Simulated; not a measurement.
Program: an electronic-structure code.

Input file:

```yaml
accuracy: low
crystal:
  lattice:
    - [0.0, 3.899, 3.899]
    - [3.899, 0.0, 3.899]
    - [3.899, 3.899, 0.0]
  atoms:
    - { symbol: Mg, position: [-0.00442839, -0.02325613, 0.03057621] }
    - { symbol: O, position: [0.26117434, 0.22847885, 0.2480556] }
    - { symbol: Mg, position: [-0.00431855, -0.02325149, 0.49737211] }
    - { symbol: O, position: [0.26111776, 0.2285645, 0.76251898] }
    - { symbol: Mg, position: [-0.00500678, 0.4630026, 0.02111634] }
    - { symbol: O, position: [0.25890342, 0.7223586, 0.25949891] }
    - { symbol: Mg, position: [0.0132448, 0.459736, 0.51361288] }
    - { symbol: O, position: [0.20300927, 0.91549856, 0.6909561] }
    - { symbol: Mg, position: [0.5062025, -0.02270504, 0.00835165] }
    - { symbol: O, position: [0.75875702, 0.2262132, 0.25768093] }
    - { symbol: Mg, position: [0.53589335, -0.01925391, 0.49177497] }
    - { symbol: O, position: [0.74952346, 0.22530953, 0.76271848] }
    - { symbol: Mg, position: [0.51854146, 0.46363003, 0.017871] }
    - { symbol: O, position: [0.75716663, 0.72273843, 0.26070222] }
    - { symbol: Mg, position: [0.51848476, 0.46366567, 0.50024863] }
    - { symbol: O, position: [0.7572111, 0.7227416, 0.7595838] }
    - { symbol: "N", position: [0.28240704, 0.63201089, 0.7929288] }
magnetization:
  spin_polarized: true
basis:
  ecutwfc: 420.0
kpoints:
  mp_grid: { grid: [2, 2, 2] }
hamiltonian:
  xc: lda
  pseudopotentials: { kind: paw, paw: { folder: soft_1 } }
scf:
  occupations: { method: fermi_dirac, width: 0.05 }
  lower_state_search: "off"
  max_iter: 70
md:
  timestep: 9.0
  n_steps: 25
  ensemble: nvt_langevin
  initial_velocities: maxwell_boltzmann
  seed: 875225
```

Launched with:

```bash
$ dft run input.yaml --threads 1 --pin off --max-ram 3072MiB --backend cpu --events-out ev --progress --plain --runs-dir out
```

Task: What does the program answer?

Result: The input was rejected before any iteration.

```
Error: invalid value for `md.temperature`: is required — the nvt_* ensembles, npt_langevin and the maxwell_boltzmann velocity draw need a target temperature in K
```

Run time: the LDA dynamics run behind this (17 atoms in its input) lasted 0.02 s of wall time on one thread of Arm Neoverse V1. The host was shared with other jobs. The program was a development build.
